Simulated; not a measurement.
Working through an SCF with error handling of SbPb, space group Fm-3m

With the program's Python interface.

Notebook, run cell by cell (the value of a cell's last expression is shown):

```python
import dft
```

```python
XC = "pbesol"
KMESH = (6, 6, 6)
OCCUPATIONS = "fermi_dirac"
WIDTH_EV = 0.05
```

```python
crystal = (
    dft.Lattice.fcc(6.32248662)
    .space_group(225)
    .atom("Sb", (0.5, 0.0, 0.0))
    .atom("Pb", (0.0, 0.0, 0.0))
    .primitive()
)
```

```python
[site.symbol for site in crystal.resolved().sites]
```

    ['Sb', 'Pb']

```python
calc = (
    crystal.calculation()
    .functional(XC)
    .pseudopotentials("paw")
    .kpoints(*KMESH)
    .occupations(OCCUPATIONS, width=WIDTH_EV)
)

token = dft.CancelToken()
```

```python
def watch(event):
    if event["event"] == "scf_iter":
        row = event["data"]
        print(f"iteration {row['iter']:2d}  Harris-Foulkes {row['harris_foulkes_ev']:.5f} eV  residual {row['dr2_ev']:.2e} eV")
        if row["dr2_ev"] < 1e-3:
            token.cancel()
```

```python
try:
    calc.session().plan().execute(on_event=watch, cancel=token)
    print("finished before the stop was seen")
except dft.CancelledError:
    print("stopped by the token")
```

    DeckWarning: basis.ecutwfc = 420 eV, auto-derived from the records' recommended cutoffs: set by Sb (normal level)
    iteration  1  Harris-Foulkes -18162.85987 eV  residual 3.36e-03 eV
    iteration  2  Harris-Foulkes -18162.85627 eV  residual 3.27e-04 eV
    stopped by the token

Total energies depend on the potentials; only differences at equal settings carry meaning. A total without «per atom» is that of the cell as typed. Spin-orbit coupling, which matters for elements this heavy, is left out. The structure comes from a database of computed cells and needn't be a stable or known phase. Warnings are shown shortened and without file and line. Timing: 1 s on 1 thread of Arm Neoverse V2, with other jobs on the host, peak memory 0.34 GiB.

(Lines on the test bed's own set-up are left out of the output.)
